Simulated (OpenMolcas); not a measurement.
# Rh⁵⁺ among point charges: CASSCF and CASPT2 levels and susceptibility

How does a field of 5 point charges split the states of Rh⁵⁺, and what χT follows?

The numbers are computed with OpenMolcas 26.06 (state-averaged CASSCF and CASPT2, spin-orbit coupling by RASSI with atomic mean-field integrals), except any that are marked as measured or tabulated.

**1. Starting point**

* Species: Rh⁵⁺ (rhodium, Z = 45, 40 electrons)
* Basis: ANO-RCC-VDZP [6s5p3d1f], 43 functions
* Scalar Hamiltonian: DKH2, point nucleus
* Inactive shells: 1s 2s 2p 3s 3p 3d 4s 4p
* Active space: 4 electrons in 5 orbitals (4d)
* Some configurations of this space: 4d⁴
* Orbitals: optimised for each spin and parity, averaged over all roots

Outer shells as boxes (Hund's rule):

4d4
```
4d [↑ ][↑ ][↑ ][↑ ][  ]
```

The ion sits among 5 point charges of -2 e arranged as a trigonal bipyramid (D3h), 1.94 Å from the ion, with the axial distance 1.610 Å.

Each step is its own input file, run in one work folder so that later steps find the files of earlier ones. Labels, J, g values, rates, χT and fits are worked out afterwards by a script from the matrices that RASSI stores.

**2. Basis and integrals**

Contents of a.inp:

```
&GATEWAY
Coord
1

Rh 0.0 0.0 0.0
Basis=ANO-RCC-VDZP
Group=NoSym
NoMove
AngMom=0.0 0.0 0.0
AMFI
XField
5 Angstrom 0
1.940000 0.000000 0.000000 -2.000000
-0.970000 1.680089 0.000000 -2.000000
-0.970000 -1.680089 0.000000 -2.000000
0.000000 0.000000 1.610200 -2.000000
0.000000 0.000000 -1.610200 -2.000000
&SEWARD
```

Launch:

```console
> OMP_NUM_THREADS=1 MOLCAS_MEM=1689 MOLCAS_PROJECT=a pymolcas a.inp > a.log
```

The log of the run:

```text
Basis set label: RH.ANO-RCC...6S5P3D1F.

      Electronic valence basis set:
      ------------------
      Associated Effective Charge  45.000000 au
      Associated Actual Charge     45.000000 au
      Nuclear Model: Point charge

      Shell  nPrim  nBasis  Cartesian Spherical Contaminant
         s      21       6        X
         p      18       5        X
         d      13       3                 X
         f       6       1                 X
                  Relativistic Douglas-Kroll-Hess integrals:
                    - DKH order of Hamiltonian: 2
                    - DKH order of Properties : 0
                  Atomic mean-field integrals
```

**3. Reference wave functions, quintets, 5 roots**

Contents of a.inp:

```
&RASSCF
FileOrb=start.orb
Symmetry=1
Spin=5
nActEl=4 0 0
Inactive=18
Ras2=5
CIRoot=5 5 1
SDav=5
CIMx=300
Iter=120 100
PrWF=0.3
OrbListing=Nothing
MaxOrb=0
>>> COPY $Project.JobIph JOB001
```

start.orb holds the contracted functions of the basis, ordered by shell, or the orbitals of the step before.

The log of the run, cut to the lines that bear on the results:

```text
[...]
      Number of active orbitals                  5
[...]
      Spin quantum number                      2.0
[...]
      Active orbitals                            5
[...]
      Number of CSFs                             5
      Number of root(s) required                 5
[...]
      Convergence after  8 iterations
[...]
      Natural orbitals and occupation numbers for root  1
      sym 1:   1.000000   1.000000   0.000000   1.000000   1.000000
      Natural orbitals and occupation numbers for root  2
      sym 1:   1.000000  -0.000000   1.000000   1.000000   1.000000
      Natural orbitals and occupation numbers for root  3
      sym 1:   1.000000   1.000000   1.000000   0.000000   1.000000
::    RASSCF root number  1 Total energy:  -4789.47055817
::    RASSCF root number  2 Total energy:  -4789.40942729
::    RASSCF root number  3 Total energy:  -4789.40942729
::    RASSCF root number  4 Total energy:  -4789.37481657
::    RASSCF root number  5 Total energy:  -4789.37481656
```

**4. Reference wave functions, triplets, 45 roots**

Contents of a.inp:

```
&RASSCF
FileOrb=start.orb
Symmetry=1
Spin=3
nActEl=4 0 0
Inactive=18
Ras2=5
CIRoot=45 45 1
SDav=45
CIMx=300
Iter=120 100
PrWF=0.3
OrbListing=Nothing
MaxOrb=0
>>> COPY $Project.JobIph JOB002
```

The log of the run, cut to the lines that bear on the results:

```text
[...]
      Number of active orbitals                  5
[...]
      Spin quantum number                      1.0
[...]
      Active orbitals                            5
[...]
      Number of CSFs                            45
      Number of root(s) required                45
[...]
      Convergence after  7 iterations
[...]
      Natural orbitals and occupation numbers for root  1
      sym 1:   0.012507   0.999971   0.993746   1.000029   0.993746
      Natural orbitals and occupation numbers for root  2
      sym 1:   0.012507   1.000029   0.993746   0.999971   0.993747
      Natural orbitals and occupation numbers for root  3
      sym 1:   0.055732   0.888571   1.083563   0.888571   1.083563
::    RASSCF root number  1 Total energy:  -4789.36688379
::    RASSCF root number  2 Total energy:  -4789.36688379
::    RASSCF root number  3 Total energy:  -4789.36272027
[...]
::    RASSCF root number 27 Total energy:  -4789.26531371
::    RASSCF root number 28 Total energy:  -4789.26333827
::    RASSCF root number 29 Total energy:  -4789.26333827
::    RASSCF root number 30 Total energy:  -4789.24857486
```

**5. CASSCF: singlets, 50 roots**

Contents of a.inp:

```
&RASSCF
FileOrb=start.orb
Symmetry=1
Spin=1
nActEl=4 0 0
Inactive=18
Ras2=5
CIRoot=50 50 1
SDav=50
CIMx=300
Iter=120 100
PrWF=0.3
OrbListing=Nothing
MaxOrb=0
>>> COPY $Project.JobIph JOB003
```

The log of the run, cut to the lines that bear on the results:

```text
[...]
      Number of active orbitals                  5
[...]
      Spin quantum number                      0.0
[...]
      Active orbitals                            5
[...]
      Number of CSFs                            50
      Number of root(s) required                50
[...]
      Convergence after  7 iterations
[...]
      Natural orbitals and occupation numbers for root  1
      sym 1:   0.000000   0.999999   1.000001   0.999999   1.000000
      Natural orbitals and occupation numbers for root  2
      sym 1:   0.000000   1.000000   1.000000   1.000000   1.000000
      Natural orbitals and occupation numbers for root  3
      sym 1:   0.039701   0.949653   1.030497   0.949653   1.030497
::    RASSCF root number  1 Total energy:  -4789.32704677
::    RASSCF root number  2 Total energy:  -4789.32704636
::    RASSCF root number  3 Total energy:  -4789.31090779
[...]
::    RASSCF root number 27 Total energy:  -4789.20936483
::    RASSCF root number 28 Total energy:  -4789.20192621
::    RASSCF root number 29 Total energy:  -4789.20192621
::    RASSCF root number 30 Total energy:  -4789.19404960
```

**6. State interaction with spin-orbit coupling**

Contents of a.inp:

```
&RASSI
NrOfJobIphs=3 5 45 50
1 2 3 4 5
1 2 3 4 5 6 7 8 9 10 11 12 13 14 15 16 17 18 19 20 21 22 23 24 25 26 27
28 29 30 31 32 33 34 35 36 37 38 39 40 41 42 43 44 45
1 2 3 4 5 6 7 8 9 10 11 12 13 14 15 16 17 18 19 20 21 22 23 24 25 26 27
28 29 30 31 32 33 34 35 36 37 38 39 40 41 42 43 44 45 46 47 48 49 50
IphNames
JOB001
JOB002
JOB003
EJob
SpinOrbit
DIPRint=1.0
SOCoupling=1000.0
Subsets=2
Property=9
'ANGMOM' 1 'ANGMOM' 2 'ANGMOM' 3 'MLTPL  1' 1 'MLTPL  1' 2 'MLTPL  1' 3
'AMFI' 1 'AMFI' 2 'AMFI' 3
SOProperty=3
'ANGMOM' 1 'ANGMOM' 2 'ANGMOM' 3
```

The log of the run, cut to the lines that bear on the results:

```text
SPIN-FREE ENERGIES:
  (Shifted by EMIN (a.u.) =      -4789.4705581686)
 SF State       Relative EMIN(au)   Rel lowest level(eV)    D:o, cm**(-1)      L_eff
     1             0.0000000000        0.0000000000              0.0000         2.0
     2             0.0611308755        1.6634558647          13416.6764         2.0
     3             0.0611308770        1.6634559050          13416.6767         2.0
     4             0.0957416010        2.6052616851          21012.8526         2.0
     5             0.0957416072        2.6052618546          21012.8540         2.0
     6             0.1036743807        2.8211236163          22753.8965         4.7
     7             0.1036743807        2.8211236163          22753.8965         4.7
     8             0.1078379024        2.9344188151          23667.6839         4.5
     9             0.1079036058        2.9362066955          23682.1041         4.5
    10             0.1212103941        3.2983028506          26602.6066         3.7
[...]
Eigenvalues of complex Hamiltonian:
   -----------------------------------
  (Shifted by EMIN (a.u.) =      -4789.4705581686)
 SO State       Relative EMIN(au)   Rel lowest level(eV)    D:o, cm**(-1)     J-value
     1            -0.0033347590        0.0000000000              0.0000         2.6
     2            -0.0028596305        0.0129289042            104.2786         2.5
     3            -0.0028596306        0.0129289026            104.2786         2.5
     4            -0.0016123884        0.0468680902            378.0166         2.2
     5            -0.0016123884        0.0468680902            378.0166         2.2
     6             0.0560615523        1.6162559689          13035.9835         2.3
     7             0.0560615523        1.6162559686          13035.9835         2.3
     8             0.0569333011        1.6399774607          13227.3103         2.5
     9             0.0572535436        1.6486917028          13297.5954         2.8
    10             0.0588280066        1.6915350235          13643.1501         2.8
    11             0.0588280079        1.6915350595          13643.1503         2.8
[...]
```

Time for these steps: 19 s (1 thread, shared host).

Spin-free states, with their symmetry labels:

```csv
state,degeneracy,E (cm-1),free-ion L (%)
5A1,1,0,D (100)
5E,2,13417,D (100)
5E,2,21013,D (100)
3E,2,22754,H (71)
3A2,1,23668,H (66)
3A1,1,23682,H (66)
3E,2,26603,F (49)
3A2,1,26726,P (51)
3E,2,28120,G (45)
3A1,1,28632,G (72)
singlet,2,31497,I (100)
3E,2,33216,P (36)
3E,2,34374,G (37)
3E,2,34473,H (100)
3A2,1,34575,H (73)
1A1,1,35039,G (50)
3A1,1,35982,G (51)
3A2,1,35993,G (51)
1E,2,36383,G (48)
3E,2,36952,F (52)
1E,2,38263,G (73)
1A1,1,39077,G (68)
1A2,1,39105,G (68)
1A1,1,40617,D (40)
```

With spin-orbit coupling:

| E (cm-1) | Degeneracy | Label | 2S+1 | g |
| --- | --- | --- | --- | --- |
| 0.0 | 1 | A1 | 5 |  |
| 104.3 | 2 | E | 5 | 0.00 0.00 3.99 |
| 378.0 | 2 | E | 5 | 0.00 0.00 7.98 |
| 13036 | 2 | E | 5 | 0.00 0.00 5.95 |
| 13227 | 1 | A2 | 5 |  |
| 13298 | 1 | A1 | 5 |  |
| 13643 | 2 | E | 5 | 0.00 0.00 1.98 |
| 14008 | 2 | E | 5 | 0.00 0.00 5.94 |
| 14337 | 2 |  | 5 | 0.00 0.00 9.91 |
| 19393 | 1 | A1 | 5 |  |
| 19455 | 1 | A2 | 5 |  |
| 20589 | 2 | E | 5 | 0.00 0.00 0.09 |
| 21421 | 2 | E | 5 | 0.00 0.00 3.97 |
| 21838 | 1 | A1 | 5 |  |
| 21843 | 1 | A2 | 5 |  |
| 22321 | 2 | E | 5 | 0.00 0.00 11.38 |
| 22442 | 1 | A1 | 3 |  |
| 22443 | 1 | A2 | 3 |  |
| 22605 | 2 | E | 3 | 0.00 0.00 8.31 |
| 23243 | 2 | E | 3 | 0.00 0.00 11.95 |
| 24068 | 2 | E | 3 | 0.00 0.00 2.24 |
| 24528 | 1 | A1 | 3 |  |
| 24539 | 1 | A2 | 3 |  |
| 24763 | 2 | E | 3 | 0.00 0.00 10.19 |

The table of states holds 24 of 66 computed; the rest, higher up, is left out. Labels of spin-orbit levels are those of the rotation subgroup (D3 for D3h). Principal g values are given for doublets only; a zero marks a field direction without first-order Zeeman splitting.

Powder χT (cm³ K/mol): 0.06 at 2 K, 0.16 at 5 K, 0.32 at 10 K, 0.64 at 20 K, 1.45 at 50 K, 2.01 at 100 K, 2.21 at 150 K, 2.32 at 200 K, 2.39 at 250 K, 2.43 at 300 K.

Orbitals of the lowest block (energies include the constant potential of the surroundings):

```csv
shell,space,energy (hartree),mean occupation,⟨r²⟩ (bohr²)
1s,inactive,-857.2153,2.000,0.00140
2s,inactive,-127.1235,2.000,0.0236
2p,inactive,-113.7311,6.000,0.0187
3s,inactive,-23.8152,2.000,0.172
3p,inactive,-19.2849,6.000,0.175
3d,inactive,-12.0175,10.000,0.162
4s,inactive,-3.3429,2.000,1.08
4p,inactive,-1.9101,6.000,1.24
4d,RAS2,,4.000,1.86
```

(Part 1 of 2 ends here.)

Cost: of two timed runs behind this, the shorter took 6.8 s of wall time and the longer 19 s, on one thread (processor not recorded).
